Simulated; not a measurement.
# SiGeH (doublet): PBE, BLYP, r2SCAN, B97M-V, PBE0, B3LYP, wB97M-V over vertical spin and charge gaps, def2-QZVPP

Aim: run SiGeH (doublet) with these functionals over vertical spin and charge gaps, and hold them against the top wave-function level at the same points.

Program: an electronic-structure code, Gaussian basis. Level of theory: def2-QZVPP, all electrons in the functionals. These are calculated values, not measurements.

Plan: PBE, BLYP, r2SCAN, B97M-V, PBE0, B3LYP, wB97M-V, at charge 0, doublet; charge 0, quartet; charge 1, singlet; charge 1, triplet.

8 further runs of the same task are left out: 8 set aside as unsound or not needed.

### 1 What is computed

The geometry is a PBE0/def2-TZVP stationary point (not a proven minimum). No spin-orbit coupling is included. The filled d shell of Ge may be among the frozen orbitals whatever the setting's name suggests; the logs give the count.

3 atoms, charge 0, spin multiplicity 2.

Atoms are counted from 1 here; the program's logs count them from 0.

Bond lengths: Si1–Ge2 2.190 Å, Si1–H3 1.495 Å. Angles: Ge2–Si1–H3 180.0°.

No dispersion term is added; B97M-V, wB97M-V hold VV10 nonlocal correlation. B3LYP takes the VWN-RPA correlation.

The geometry shown and the zero of energy belong to the point charge 0, doublet. The yardstick, RCCSD(T), and other wave-function levels (R restricted, U unrestricted, valence and pair active spaces) come from earlier runs.

### 2 PBE, charge 0, doublet

Contents of in.yaml:

```yaml
crystal:
  periodic: [false, false, false]
  atoms:
    - {symbol: Si, position_ang: [0.000000, 0.000000, 0.231514]}
    - {symbol: Ge, position_ang: [0.000000, 0.000000, -1.958437]}
    - {symbol: H, position_ang: [0.000000, 0.000000, 1.726924]}
basis:
  gaussian: {orbitals: "def2-QZVPP.json"}
magnetization: {spin_polarized: true, initial_magnetization: 1}
hamiltonian: {xc: {name: PBE}}
output: {orbitals: {seedname: orbitals}}
```

The run is started by

```console
$ dft run in.yaml --threads 2 --pin off --events-out ev --progress --plain --max-ram 15360MiB --backend cuda --devices 0, --max-vram 18GiB
```

The log of the run (excerpt; [...] marks lines left out):

```text
Functional definition: PBE
  name "PBE"
  cite "Perdew, Burke & Ernzerhof, Phys. Rev. Lett. 77, 3865 (1996) doi:10.1103/PhysRevLett.77.3865"
  parent pbe
[...]
920 factors; their error is unknown
[...]
mean field -64398.69573383 eV, -2366.6084172144 hartree, gradient 4.8e-6 eV, S^2 0.754890; 3 other end points of the search recorded, 0 dependent functions left out
reference -64398.69576951 eV, -2366.6084185256 hartree; 24, 23 occupied and 165, 166 virtual orbitals, 920 factors
Total energy: -64398.69576951 eV, -2366.6084185256 hartree
```

It took 4.2 s on 1 × H100 (card shared with other runs) with 2 threads of AMD EPYC 7R13, shared host; peak host memory 0.8 GiB.

From the report: ⟨S²⟩ of the determinant 0.755 (pure doublet: 0.75).

### 3 PBE, charge 0, quartet

Changes to in.yaml since step 2:

```diff
@@ -8,3 +8,3 @@
   gaussian: {orbitals: "def2-QZVPP.json"}
-magnetization: {spin_polarized: true, initial_magnetization: 1}
+magnetization: {spin_polarized: true, initial_magnetization: 3}
 hamiltonian: {xc: {name: PBE}}
```

Launched as before.

The log of the run (excerpt; [...] marks lines left out):

```text
Functional definition: PBE
  name "PBE"
  cite "Perdew, Burke & Ernzerhof, Phys. Rev. Lett. 77, 3865 (1996) doi:10.1103/PhysRevLett.77.3865"
  parent pbe
[...]
920 factors; their error is unknown
[...]
mean field -64396.89524671 eV, -2366.5422505333 hartree, gradient 7.8e-6 eV, S^2 3.762779; 11 other end points of the search recorded, 0 dependent functions left out
reference -64396.89528596 eV, -2366.5422519755 hartree; 25, 22 occupied and 164, 167 virtual orbitals, 920 factors
Total energy: -64396.89528596 eV, -2366.5422519755 hartree
```

Wall time 5.5 s (1 × H100 (card shared with other runs) with 2 threads of AMD EPYC 7R13, shared host); peak host memory 0.82 GiB.

From the report: ⟨S²⟩ of the determinant 3.763 (pure quartet: 3.75).

From charge 0, doublet: +41.5 kcal/mol.

### 4 PBE, charge 1, singlet

Changes to in.yaml since step 3:

```diff
@@ -8,3 +8,4 @@
   gaussian: {orbitals: "def2-QZVPP.json"}
-magnetization: {spin_polarized: true, initial_magnetization: 3}
+total_charge: 1
+magnetization: {spin_polarized: true, initial_magnetization: 0}
 hamiltonian: {xc: {name: PBE}}
```

Same command.

The log of the run (excerpt; [...] marks lines left out):

```text
Functional definition: PBE
  name "PBE"
  cite "Perdew, Burke & Ernzerhof, Phys. Rev. Lett. 77, 3865 (1996) doi:10.1103/PhysRevLett.77.3865"
  parent pbe
[...]
920 factors; their error is unknown
[...]
mean field -64390.73482023 eV, -2366.3158590357 hartree, gradient 1.6e-5 eV, S^2 1.007947; 12 other end points of the search recorded, 0 dependent functions left out
reference -64390.73486212 eV, -2366.3158605751 hartree; 23, 23 occupied and 166, 166 virtual orbitals, 920 factors
Total energy: -64390.73486212 eV, -2366.3158605751 hartree
```

Run time: 14 s. Hardware: 1 × H100 (card shared with other runs) with 2 threads of AMD EPYC 7R13, shared host; peak host memory 0.81 GiB.

From the report: ⟨S²⟩ of the determinant 1.008 (pure singlet: 0.00). The determinant is far from a pure spin state, so its energy mixes those of several spin states (harmless only where they are near-degenerate, as at dissociation).

From charge 0, doublet: +183.6 kcal/mol.

### 5 PBE, charge 1, triplet

Changes to in.yaml since step 4:

```diff
@@ -9,3 +9,3 @@
 total_charge: 1
-magnetization: {spin_polarized: true, initial_magnetization: 0}
+magnetization: {spin_polarized: true, initial_magnetization: 2}
 hamiltonian: {xc: {name: PBE}}
```

Launched as before.

The log of the run (excerpt; [...] marks lines left out):

```text
Functional definition: PBE
  name "PBE"
  cite "Perdew, Burke & Ernzerhof, Phys. Rev. Lett. 77, 3865 (1996) doi:10.1103/PhysRevLett.77.3865"
  parent pbe
[...]
920 factors; their error is unknown
[...]
mean field -64390.95199967 eV, -2366.3238402330 hartree, gradient 7.2e-5 eV, S^2 2.008110; 0 other end points of the search recorded, 0 dependent functions left out
reference -64390.95204421 eV, -2366.3238418699 hartree; 24, 22 occupied and 165, 167 virtual orbitals, 920 factors
Total energy: -64390.95204421 eV, -2366.3238418699 hartree
```

It took 1.6 s on 1 × H100 (card shared with other runs) with 2 threads of AMD EPYC 7R13, shared host; peak host memory 0.79 GiB.

From the report: ⟨S²⟩ of the determinant 2.008 (pure triplet: 2.00).

From charge 0, doublet: +178.6 kcal/mol.

### 6 BLYP, charge 0, doublet

Changes to in.yaml since step 5:

```diff
@@ -8,5 +8,3 @@
   gaussian: {orbitals: "def2-QZVPP.json"}
-total_charge: 1
-magnetization: {spin_polarized: true, initial_magnetization: 2}
-hamiltonian: {xc: {name: PBE}}
-output: {orbitals: {seedname: orbitals}}
+magnetization: {spin_polarized: true, initial_magnetization: 1}
+hamiltonian: {xc: {name: BLYP}}
```

Launched as before.

The log of the run (excerpt; [...] marks lines left out):

```text
Functional definition: BLYP
  name "BLYP"
  cite "Becke, Phys. Rev. A 38, 3098 (1988) doi:10.1103/PhysRevA.38.3098"
  cite "Lee, Yang & Parr, Phys. Rev. B 37, 785 (1988) doi:10.1103/PhysRevB.37.785"
[...]
920 factors; their error is unknown
[...]
mean field -64413.08185017 eV, -2367.1370972386 hartree, gradient 8.2e-6 eV, S^2 0.753072; 3 other end points of the search recorded, 0 dependent functions left out
reference -64413.08211931 eV, -2367.1371071293 hartree; 24, 23 occupied and 165, 166 virtual orbitals, 920 factors
Total energy: -64413.08211931 eV, -2367.1371071293 hartree
```

It took 4 s on 1 × H100 (card shared with other runs) with 2 threads of AMD EPYC 7R13, shared host; peak host memory 0.79 GiB.

From the report: ⟨S²⟩ of the determinant 0.753 (pure doublet: 0.75).

### 7 BLYP, charge 0, quartet

Changes to in.yaml since step 6:

```diff
@@ -8,3 +8,3 @@
   gaussian: {orbitals: "def2-QZVPP.json"}
-magnetization: {spin_polarized: true, initial_magnetization: 1}
+magnetization: {spin_polarized: true, initial_magnetization: 3}
 hamiltonian: {xc: {name: BLYP}}
```

Launched as before.

The log of the run (excerpt; [...] marks lines left out):

```text
Functional definition: BLYP
  name "BLYP"
  cite "Becke, Phys. Rev. A 38, 3098 (1988) doi:10.1103/PhysRevA.38.3098"
  cite "Lee, Yang & Parr, Phys. Rev. B 37, 785 (1988) doi:10.1103/PhysRevB.37.785"
[...]
920 factors; their error is unknown
[...]
mean field -64411.12269382 eV, -2367.0650995709 hartree, gradient 7.4e-6 eV, S^2 3.758298; 12 other end points of the search recorded, 0 dependent functions left out
reference -64411.12296414 eV, -2367.0651095049 hartree; 25, 22 occupied and 164, 167 virtual orbitals, 920 factors
Total energy: -64411.12296414 eV, -2367.0651095049 hartree
```

Run time: 12 s. Hardware: 1 × H100 (card shared with other runs) with 2 threads of AMD EPYC 7R13, shared host; peak host memory 0.81 GiB.

From the report: ⟨S²⟩ of the determinant 3.758 (pure quartet: 3.75).

From charge 0, doublet: +45.2 kcal/mol.

### 8 BLYP, charge 1, singlet

Changes to in.yaml since step 7:

```diff
@@ -8,3 +8,4 @@
   gaussian: {orbitals: "def2-QZVPP.json"}
-magnetization: {spin_polarized: true, initial_magnetization: 3}
+total_charge: 1
+magnetization: {spin_polarized: true, initial_magnetization: 0}
 hamiltonian: {xc: {name: BLYP}}
```

The command is unchanged.

The log of the run (excerpt; [...] marks lines left out):

```text
Functional definition: BLYP
  name "BLYP"
  cite "Becke, Phys. Rev. A 38, 3098 (1988) doi:10.1103/PhysRevA.38.3098"
  cite "Lee, Yang & Parr, Phys. Rev. B 37, 785 (1988) doi:10.1103/PhysRevB.37.785"
[...]
920 factors; their error is unknown
[...]
mean field -64405.28869183 eV, -2366.8507039521 hartree, gradient 1.9e-5 eV, S^2 1.005639; 10 other end points of the search recorded, 0 dependent functions left out
reference -64405.28897390 eV, -2366.8507143181 hartree; 23, 23 occupied and 166, 166 virtual orbitals, 920 factors
Total energy: -64405.28897390 eV, -2366.8507143181 hartree
```

It took 9.5 s on 1 × H100 (card shared with other runs) with 2 threads of AMD EPYC 7R13, shared host; peak host memory 0.8 GiB.

From the report: ⟨S²⟩ of the determinant 1.006 (pure singlet: 0.00). The determinant is far from a pure spin state, so its energy mixes those of several spin states (harmless only where they are near-degenerate, as at dissociation).

From charge 0, doublet: +179.7 kcal/mol.

### 9 BLYP, charge 1, triplet

Changes to in.yaml since step 8:

```diff
@@ -9,3 +9,3 @@
 total_charge: 1
-magnetization: {spin_polarized: true, initial_magnetization: 0}
+magnetization: {spin_polarized: true, initial_magnetization: 2}
 hamiltonian: {xc: {name: BLYP}}
```

Launched as before.

The log of the run (excerpt; [...] marks lines left out):

```text
Functional definition: BLYP
  name "BLYP"
  cite "Becke, Phys. Rev. A 38, 3098 (1988) doi:10.1103/PhysRevA.38.3098"
  cite "Lee, Yang & Parr, Phys. Rev. B 37, 785 (1988) doi:10.1103/PhysRevB.37.785"
[...]
920 factors; their error is unknown
[...]
mean field -64405.43809166 eV, -2366.8561942948 hartree, gradient 2.4e-5 eV, S^2 2.005004; 0 other end points of the search recorded, 0 dependent functions left out
reference -64405.43837603 eV, -2366.8562047452 hartree; 24, 22 occupied and 165, 167 virtual orbitals, 920 factors
Total energy: -64405.43837603 eV, -2366.8562047452 hartree
```

It took 1.6 s on 1 × H100 (card shared with other runs) with 2 threads of AMD EPYC 7R13, shared host; peak host memory 0.79 GiB.

From the report: ⟨S²⟩ of the determinant 2.005 (pure triplet: 2.00).

From charge 0, doublet: +176.3 kcal/mol.

### 10 r2SCAN, charge 0, doublet

Changes to in.yaml since step 9:

```diff
@@ -8,4 +8,3 @@
   gaussian: {orbitals: "def2-QZVPP.json"}
-total_charge: 1
-magnetization: {spin_polarized: true, initial_magnetization: 2}
-hamiltonian: {xc: {name: BLYP}}
+magnetization: {spin_polarized: true, initial_magnetization: 1}
+hamiltonian: {xc: {name: r2SCAN}}
```

Launched as before.

The log of the run (excerpt; [...] marks lines left out):

```text
Functional definition: r2SCAN
  name "r2SCAN"
  cite "Furness, Kaplan, Ning, Perdew & Sun, J. Phys. Chem. Lett. 11, 8208 (2020) doi:10.1021/acs.jpclett.0c02405"
  cite "Furness, Kaplan, Ning, Perdew & Sun, J. Phys. Chem. Lett. 11, 9248 (2020) doi:10.1021/acs.jpclett.0c03077"
  parent r2scan
[...]
920 factors; their error is unknown
[...]
mean field -64410.01336394 eV, -2367.0243324497 hartree, gradient 1.9e-5 eV, S^2 0.761085; 4 other end points of the search recorded, 0 dependent functions left out
reference -64410.01338074 eV, -2367.0243330671 hartree; 24, 23 occupied and 165, 166 virtual orbitals, 920 factors
Total energy: -64410.01338074 eV, -2367.0243330671 hartree
```

Run time: 6 s. Hardware: 1 × H100 (card shared with other runs) with 2 threads of AMD EPYC 7R13, shared host; peak host memory 0.83 GiB.

From the report: ⟨S²⟩ of the determinant 0.761 (pure doublet: 0.75).

### 11 r2SCAN, charge 0, quartet

Changes to in.yaml since step 10:

```diff
@@ -8,3 +8,3 @@
   gaussian: {orbitals: "def2-QZVPP.json"}
-magnetization: {spin_polarized: true, initial_magnetization: 1}
+magnetization: {spin_polarized: true, initial_magnetization: 3}
 hamiltonian: {xc: {name: r2SCAN}}
```

Same command.

The log of the run (excerpt; [...] marks lines left out):

```text
Functional definition: r2SCAN
  name "r2SCAN"
  cite "Furness, Kaplan, Ning, Perdew & Sun, J. Phys. Chem. Lett. 11, 8208 (2020) doi:10.1021/acs.jpclett.0c02405"
  cite "Furness, Kaplan, Ning, Perdew & Sun, J. Phys. Chem. Lett. 11, 9248 (2020) doi:10.1021/acs.jpclett.0c03077"
  parent r2scan
[...]
920 factors; their error is unknown
[...]
mean field -64408.33177579 eV, -2366.9625352249 hartree, gradient 5.9e-5 eV, S^2 3.782137; 6 other end points of the search recorded, 0 dependent functions left out
reference -64408.33179267 eV, -2366.9625358455 hartree; 25, 22 occupied and 164, 167 virtual orbitals, 920 factors
Total energy: -64408.33179267 eV, -2366.9625358455 hartree
```

It took 4 s on 1 × H100 (card shared with other runs) with 2 threads of AMD EPYC 7R13, shared host; peak host memory 0.83 GiB.

From the report: ⟨S²⟩ of the determinant 3.782 (pure quartet: 3.75).

From charge 0, doublet: +38.8 kcal/mol.

### 12 r2SCAN, charge 1, singlet

Changes to in.yaml since step 11:

```diff
@@ -8,3 +8,4 @@
   gaussian: {orbitals: "def2-QZVPP.json"}
-magnetization: {spin_polarized: true, initial_magnetization: 3}
+total_charge: 1
+magnetization: {spin_polarized: true, initial_magnetization: 0}
 hamiltonian: {xc: {name: r2SCAN}}
```

The command is unchanged.

The log of the run (excerpt; [...] marks lines left out):

```text
Functional definition: r2SCAN
  name "r2SCAN"
  cite "Furness, Kaplan, Ning, Perdew & Sun, J. Phys. Chem. Lett. 11, 8208 (2020) doi:10.1021/acs.jpclett.0c02405"
  cite "Furness, Kaplan, Ning, Perdew & Sun, J. Phys. Chem. Lett. 11, 9248 (2020) doi:10.1021/acs.jpclett.0c03077"
  parent r2scan
[...]
920 factors; their error is unknown
[...]
mean field -64402.09995733 eV, -2366.7335201207 hartree, gradient 1.2e-5 eV, S^2 1.017387; 8 other end points of the search recorded, 0 dependent functions left out
reference -64402.09997552 eV, -2366.7335207893 hartree; 23, 23 occupied and 166, 166 virtual orbitals, 920 factors
Total energy: -64402.09997552 eV, -2366.7335207893 hartree
```

Wall time 9 s (1 × H100 (card shared with other runs) with 2 threads of AMD EPYC 7R13, shared host); peak host memory 0.87 GiB.

From the report: ⟨S²⟩ of the determinant 1.017 (pure singlet: 0.00). The determinant is far from a pure spin state, so its energy mixes those of several spin states (harmless only where they are near-degenerate, as at dissociation).

From charge 0, doublet: +182.5 kcal/mol.

### 13 r2SCAN, charge 1, triplet

Changes to in.yaml since step 12:

```diff
@@ -9,3 +9,3 @@
 total_charge: 1
-magnetization: {spin_polarized: true, initial_magnetization: 0}
+magnetization: {spin_polarized: true, initial_magnetization: 2}
 hamiltonian: {xc: {name: r2SCAN}}
```

Same command.

The log of the run (excerpt; [...] marks lines left out):

```text
Functional definition: r2SCAN
  name "r2SCAN"
  cite "Furness, Kaplan, Ning, Perdew & Sun, J. Phys. Chem. Lett. 11, 8208 (2020) doi:10.1021/acs.jpclett.0c02405"
  cite "Furness, Kaplan, Ning, Perdew & Sun, J. Phys. Chem. Lett. 11, 9248 (2020) doi:10.1021/acs.jpclett.0c03077"
  parent r2scan
[...]
920 factors; their error is unknown
[...]
mean field -64402.24878914 eV, -2366.7389895887 hartree, gradient 6.4e-5 eV, S^2 2.019898; 0 other end points of the search recorded, 0 dependent functions left out
reference -64402.24880752 eV, -2366.7389902642 hartree; 24, 22 occupied and 165, 167 virtual orbitals, 920 factors
Total energy: -64402.24880752 eV, -2366.7389902642 hartree
```

Run time: 2.6 s. Hardware: 1 × H100 (card shared with other runs) with 2 threads of AMD EPYC 7R13, shared host; peak host memory 0.83 GiB.

From the report: ⟨S²⟩ of the determinant 2.020 (pure triplet: 2.00).

From charge 0, doublet: +179.1 kcal/mol.

### 14 B97M-V, charge 0, doublet

Changes to in.yaml since step 13:

```diff
@@ -8,4 +8,3 @@
   gaussian: {orbitals: "def2-QZVPP.json"}
-total_charge: 1
-magnetization: {spin_polarized: true, initial_magnetization: 2}
-hamiltonian: {xc: {name: r2SCAN}}
+magnetization: {spin_polarized: true, initial_magnetization: 1}
+hamiltonian: {xc: {name: B97M-V}}
```

The command is unchanged.

The log of the run (excerpt; [...] marks lines left out):

```text
Functional definition: B97M-V
  name "B97M-V"
  cite "Mardirossian & Head-Gordon, J. Chem. Phys. 142, 074111 (2015) doi:10.1063/1.4907719"
  cite "Becke, J. Chem. Phys. 107, 8554 (1997) doi:10.1063/1.475007"
  cite "Vydrov & Van Voorhis, J. Chem. Phys. 133, 244103 (2010) doi:10.1063/1.3521275"
  # Of w^i u^j: cxij and so on, Table III.
[...]
  gx(w, u) = cx00 + cx01*u + cx02*u^2 + (cx10 + cx11*u)*w
[...]
  gos(w, u) = cos00 + cos01*u + cos03*u^3 + cos10*w + cos32*w^3*u^2
[...]
      + integral(e_c_pw_mod_opposite_spin*gos(b97_w_opposite, b97_u_opposite)) + vv10(b, c)
920 factors; their error is unknown
[...]
mean field -64398.24824555 eV, -2366.5919723235 hartree, gradient 1.7e-5 eV, S^2 0.759030; 3 other end points of the search recorded, 0 dependent functions left out
reference -64398.24829672 eV, -2366.5919742040 hartree; 24, 23 occupied and 165, 166 virtual orbitals, 920 factors
Total energy: -64398.24829672 eV, -2366.5919742040 hartree
```

Wall time 4 s (1 × H100 (card shared with other runs) with 2 threads of AMD EPYC 7R13, shared host); peak host memory 0.88 GiB.

From the report: ⟨S²⟩ of the determinant 0.759 (pure doublet: 0.75).

### 15 B97M-V, charge 0, quartet

Changes to in.yaml since step 14:

```diff
@@ -8,3 +8,3 @@
   gaussian: {orbitals: "def2-QZVPP.json"}
-magnetization: {spin_polarized: true, initial_magnetization: 1}
+magnetization: {spin_polarized: true, initial_magnetization: 3}
 hamiltonian: {xc: {name: B97M-V}}
```

Launched as before.

The log of the run (excerpt; [...] marks lines left out):

```text
Functional definition: B97M-V
  name "B97M-V"
  cite "Mardirossian & Head-Gordon, J. Chem. Phys. 142, 074111 (2015) doi:10.1063/1.4907719"
  cite "Becke, J. Chem. Phys. 107, 8554 (1997) doi:10.1063/1.475007"
  cite "Vydrov & Van Voorhis, J. Chem. Phys. 133, 244103 (2010) doi:10.1063/1.3521275"
  # Of w^i u^j: cxij and so on, Table III.
[...]
  gx(w, u) = cx00 + cx01*u + cx02*u^2 + (cx10 + cx11*u)*w
[...]
  gos(w, u) = cos00 + cos01*u + cos03*u^3 + cos10*w + cos32*w^3*u^2
[...]
      + integral(e_c_pw_mod_opposite_spin*gos(b97_w_opposite, b97_u_opposite)) + vv10(b, c)
920 factors; their error is unknown
[...]
mean field -64396.48111142 eV, -2366.5270313421 hartree, gradient 3.2e-5 eV, S^2 3.769558; 6 other end points of the search recorded, 0 dependent functions left out
reference -64396.48116717 eV, -2366.5270333909 hartree; 25, 22 occupied and 164, 167 virtual orbitals, 920 factors
Total energy: -64396.48116717 eV, -2366.5270333909 hartree
```

Run time: 4.6 s. Hardware: 1 × H100 (card shared with other runs) with 2 threads of AMD EPYC 7R13, shared host; peak host memory 0.89 GiB.

From the report: ⟨S²⟩ of the determinant 3.770 (pure quartet: 3.75).

From charge 0, doublet: +40.8 kcal/mol.

### 16 B97M-V, charge 1, singlet

Changes to in.yaml since step 15:

```diff
@@ -8,3 +8,4 @@
   gaussian: {orbitals: "def2-QZVPP.json"}
-magnetization: {spin_polarized: true, initial_magnetization: 3}
+total_charge: 1
+magnetization: {spin_polarized: true, initial_magnetization: 0}
 hamiltonian: {xc: {name: B97M-V}}
```

Same command.

The log of the run (excerpt; [...] marks lines left out):

```text
Functional definition: B97M-V
  name "B97M-V"
  cite "Mardirossian & Head-Gordon, J. Chem. Phys. 142, 074111 (2015) doi:10.1063/1.4907719"
  cite "Becke, J. Chem. Phys. 107, 8554 (1997) doi:10.1063/1.475007"
  cite "Vydrov & Van Voorhis, J. Chem. Phys. 133, 244103 (2010) doi:10.1063/1.3521275"
  # Of w^i u^j: cxij and so on, Table III.
[...]
  gx(w, u) = cx00 + cx01*u + cx02*u^2 + (cx10 + cx11*u)*w
[...]
  gos(w, u) = cos00 + cos01*u + cos03*u^3 + cos10*w + cos32*w^3*u^2
[...]
      + integral(e_c_pw_mod_opposite_spin*gos(b97_w_opposite, b97_u_opposite)) + vv10(b, c)
920 factors; their error is unknown
[...]
mean field -64390.28218777 eV, -2366.2992250998 hartree, gradient 2.0e-5 eV, S^2 1.007317; 10 other end points of the search recorded, 0 dependent functions left out
reference -64390.28224794 eV, -2366.2992273109 hartree; 23, 23 occupied and 166, 166 virtual orbitals, 920 factors
Total energy: -64390.28224794 eV, -2366.2992273109 hartree
```

It took 11 s on 1 × H100 (card shared with other runs) with 2 threads of AMD EPYC 7R13, shared host; peak host memory 0.88 GiB.

From the report: ⟨S²⟩ of the determinant 1.007 (pure singlet: 0.00). The determinant is far from a pure spin state, so its energy mixes those of several spin states (harmless only where they are near-degenerate, as at dissociation).

From charge 0, doublet: +183.7 kcal/mol.

(Continued in part 2 of 2.)
